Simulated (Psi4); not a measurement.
# BrCl (bromine chloride) at wB97X/def2-TZVPPD

Aim: the vertical singlet–triplet gap of BrCl (bromine chloride) at wB97X/def2-TZVPPD, from 2 runs. 

The calculation is run with Psi4 1.11.

**What was measured.**

NIST CCCBDB quotes, for the gas: dipole moment 0.52 D.

The results are compared with them further down.

### Step 1. Starting point

The species is BrCl (2 atoms), meant as a singlet with charge 0. SMILES: `ClBr`. Geometry: the measured bond length.

Bond lengths: Cl1–Br2 2.136 Å.

### Step 2. Energy and gradient at wB97X/def2-TZVPPD

Input file brcl.xyz:

```xyz
2
BrCl
Cl     0.000000     0.000000     0.000000
Br     0.000000     0.000000     2.136065
```

Input file run.py:

```python
import psi4

psi4.set_memory('1600 MB')
psi4.set_num_threads(1)
psi4.core.set_output_file('output.dat', False)

with open('brcl.xyz') as f:
    atoms = ''.join(f.readlines()[2:])
geom = psi4.geometry('0 1\n' + atoms + 'symmetry c1\nno_reorient\nno_com')

psi4.set_options({
    'basis': 'def2-TZVPPD',
    'puream': True,
    'e_convergence': 1e-09,
    'd_convergence': 1e-08,
    'scf_type': 'pk',
    'dft_radial_points': 99,
    'dft_spherical_points': 590,
})

e_tot, wfn = psi4.gradient("wb97x", return_wfn=True)
psi4.oeprop(wfn, "MULLIKEN_CHARGES", "QUADRUPOLE", "MAYER_INDICES", title="WB97X")
print('gradient / Eh bohr^-1')
print(e_tot.np.round(6))
print(f'energy = {wfn.energy():.10f} Eh')
for k, v in sorted(psi4.core.scalar_variables().items()):
    print(f'{k:45s} {v:18.10f}')
```

Command:

```
python run.py
```

output.dat:

```text
[...]
  Running in c1 symmetry.
[...]
  Nuclear repulsion =  147.402087646513593
[...]
  Multiplicity = 1
[...]
  Nalpha       = 26
  Nbeta        = 26
[...]
    Number of basis functions: 108
[...]
   @RKS iter   1: -3034.11334952712377   -1.36105e+00   1.31389e-02 DIIS/ADIIS
[...]
   @RKS iter  11: -3034.37317525483604   -3.18323e-12   3.35394e-09 DIIS
[...]
    Orbital Energies [Eh]
    ---------------------
    Doubly Occupied:
       1A   -482.686590     2A   -101.540378     3A    -62.562558
       4A    -56.381112     5A    -56.374886     6A    -56.374886
       7A     -9.587675     8A     -8.840720     9A     -7.351395
      10A     -7.338110    11A     -7.338110    12A     -6.678863
      13A     -6.659447    14A     -6.659447    15A     -2.801874
      16A     -2.796734    17A     -2.796734    18A     -2.781559
      19A     -2.781559    20A     -1.027969    21A     -0.872250
      22A     -0.546859    23A     -0.499586    24A     -0.499586
      25A     -0.395982    26A     -0.395982
[...]
  @RKS Final Energy: -3034.37317525483604
   => Energetics <=
    Nuclear Repulsion Energy =            147.4020876465135927
    One-Electron Energy =               -4510.3060940558389120
    Two-Electron Energy =                1422.5159414090662722
    DFT Exchange-Correlation Energy =     -93.9851102545774069
    Empirical Dispersion Energy =           0.0000000000000000
    VV10 Nonlocal Energy =                  0.0000000000000000
    Total Energy =                      -3034.3731752548360419
[...]
  -Total Gradient:
     Atom            X                  Y                   Z
    ------   -----------------  -----------------  -----------------
       1       -0.000000000026     0.000000000075    -0.004782051604
       2        0.000000000029    -0.000000000076     0.004751153558
[...]
 Multipole Moments:
 ------------------------------------------------------------------------------------
     Multipole            Electronic (a.u.)      Nuclear  (a.u.)        Total (a.u.)
 ------------------------------------------------------------------------------------
 L = 1.  Multiply by 2.5417464519 to convert [e a0] to [Debye]
 Dipole X            :         -0.0000000            0.0000000           -0.0000000
 Dipole Y            :          0.0000000            0.0000000            0.0000000
 Dipole Z            :       -141.0768276          141.2802243            0.2033967
 Magnitude           :                                                    0.2033967
 L = 2.  Multiply by 1.3450342976 to convert [e a0^2] to [Debye ang]
 Quadrupole XX       :        -23.2358793            0.0000000          -23.2358793
 Quadrupole XY       :         -0.0000000            0.0000000           -0.0000000
[...]
  Mulliken Charges: (a.u.)
   Center  Symbol    Alpha    Beta     Spin     Total
       1    CL     8.54709  8.54709  0.00000 -0.09419
       2    BR    17.45291 17.45291  0.00000  0.09419
   Total alpha = 26.00000, Total beta = 26.00000, Total charge = -0.00000
  Mayer Bond Indices:
[...]
```

The script printed:

```text
gradient / Eh bohr^-1
[[-0.        0.       -0.004782]
 [ 0.       -0.        0.004751]]
energy = -3034.3731752548 Eh
CURRENT ENERGY                                  -3034.3731752548
CURRENT REFERENCE ENERGY                        -3034.3731752548
DD SOLVATION ENERGY                                 0.0000000000
DFT FUNCTIONAL TOTAL ENERGY                     -3034.3731752548
DFT TOTAL ENERGY                                -3034.3731752548
DFT VV10 ENERGY                                     0.0000000000
DFT XC ENERGY                                     -93.9851102546
GRID ELECTRONS ALPHA                               25.9999997963
GRID ELECTRONS BETA                                25.9999997963
GRID ELECTRONS TOTAL                               51.9999995926
NUCLEAR REPULSION ENERGY                          147.4020876465
ONE-ELECTRON ENERGY                             -4510.3060940558
PCM POLARIZATION ENERGY                             0.0000000000
PE ENERGY                                           0.0000000000
SCF ITERATION ENERGY                            -3034.3731752548
SCF ITERATIONS                                     11.0000000000
SCF TOTAL ENERGY                                -3034.3731752548
TWO-ELECTRON ENERGY                              1422.5159414091
XC GRID RADIAL POINTS                              99.0000000000
XC GRID SPHERICAL POINTS                          590.0000000000
XC GRID TOTAL POINTS                           113686.0000000000
```

It took 35 s on 1 thread of Intel Xeon 6975P-C (Granite Rapids), shared host; peak memory 0.72 GiB.

### Step 3. The triplet at the same level

Input file brcl_ase.py:

```python
import numpy as np
from ase.calculators.psi4 import Psi4
from ase import Atoms

atoms = Atoms(['Cl', 'Br'], positions=[
    [0.000000, 0.000000, 0.000000],
    [0.000000, 0.000000, 2.136065],
])
calc = Psi4(atoms=atoms, method='wb97x', basis='def2-TZVPPD', memory='1600MB', num_threads=1, charge=0, multiplicity=3, label='brcl', reference='uks')
calc.psi4.set_options({'puream': True, 'e_convergence': 1e-09, 'd_convergence': 1e-08, 'scf_type': 'pk', 'dft_radial_points': 99, 'dft_spherical_points': 590, 'maxiter': 200})
atoms.calc = calc

forces = atoms.get_forces()
print(f'energy: {atoms.get_potential_energy():.6f} eV')
print('forces / eV A^-1')
print(np.round(forces, 5))
```

Command:

```
python brcl_ase.py
```

brcl.dat:

```text
[...]
  Running in c1 symmetry.
[...]
  Nuclear repulsion =  147.402087646513593
[...]
  Multiplicity = 3
[...]
  Nalpha       = 27
  Nbeta        = 25
[...]
    Number of basis functions: 108
[...]
   @UKS iter   1: -3034.00008896002100   -1.24779e+00   1.32998e-02 DIIS/ADIIS
[...]
   @UKS iter  14: -3034.27492626788717   -6.82121e-12   4.76275e-09 DIIS
[...]
   @S^2 Observed:                2.009593168E+00
[...]
    Orbital Energies [Eh]
    ---------------------
    Alpha Occupied:
       1A   -482.689953     2A   -101.522472     3A    -62.566071
       4A    -56.383297     5A    -56.382055     6A    -56.377902
       7A     -9.571853     8A     -8.846009     9A     -7.332422
      10A     -7.331029    11A     -7.321594    12A     -6.677381
      13A     -6.674449    14A     -6.662942    15A     -2.803861
      16A     -2.803443    17A     -2.795024    18A     -2.792896
      19A     -2.790733    20A     -1.039012    21A     -0.903213
      22A     -0.582650    23A     -0.528810    24A     -0.502624
      25A     -0.435514    26A     -0.405706    27A     -0.298365
    Alpha Virtual:
[...]
  @UKS Final Energy: -3034.27492626788717
   => Energetics <=
    Nuclear Repulsion Energy =            147.4020876465135927
    One-Electron Energy =               -4510.3202174324051157
    Two-Electron Energy =                1422.6467229691877492
    DFT Exchange-Correlation Energy =     -94.0035194511833367
    Empirical Dispersion Energy =           0.0000000000000000
    VV10 Nonlocal Energy =                  0.0000000000000000
    Total Energy =                      -3034.2749262678867126
[...]
 Multipole Moments:
 ------------------------------------------------------------------------------------
     Multipole            Electronic (a.u.)      Nuclear  (a.u.)        Total (a.u.)
 ------------------------------------------------------------------------------------
 L = 1.  Multiply by 2.5417464519 to convert [e a0] to [Debye]
 Dipole X            :          0.0000000            0.0000000            0.0000000
 Dipole Y            :          0.0000000            0.0000000            0.0000000
 Dipole Z            :          4.4593609           -4.1717849            0.2875760
 Magnitude           :                                                    0.2875760
[...]
  -Total Gradient:
     Atom            X                  Y                   Z
    ------   -----------------  -----------------  -----------------
       1       -0.000000000014    -0.000000000004     0.100616727399
       2        0.000000000018     0.000000000003    -0.100646885204
[...]
```

The script printed:

```text
energy: -82566.826323 eV
forces / eV A^-1
[[ 0.       0.      -5.17392]
 [-0.      -0.       5.17547]]
```

It took 41 s on 1 thread of Intel Xeon 6975P-C (Granite Rapids), shared host; peak memory 0.77 GiB.

### Step 4. Outcome

Level: wB97X/def2-TZVPPD.

| quantity | value |
| --- | --- |
| singlet: total energy | -3034.37318 Eh |
| singlet: dipole moment | 0.52 D |
| singlet: HOMO energy | -10.78 eV |
| singlet: LUMO energy | -1.18 eV |
| singlet: HOMO–LUMO gap | 9.60 eV |
| singlet: largest force on an atom | 0.246 eV/Å |
| triplet: total energy | -3034.27493 Eh |
| triplet: dipole moment | 0.73 D |
| triplet: HOMO energy (highest over α and β) | -8.12 eV |
| triplet: LUMO energy (lowest over α and β) | -3.84 eV |
| triplet: ⟨S²⟩ | 2.010 |
| triplet: largest force on an atom | 5.175 eV/Å |
| vertical energy of the triplet above the singlet | 2.673 eV |

**Reading.** At this shape the triplet lies 2.67 eV (62 kcal/mol) above the singlet. At wB97X/def2-TZVPPD: Experiment gives 0.52 D for the dipole moment (NIST CCCBDB), so the computed value is within 0.01 D.
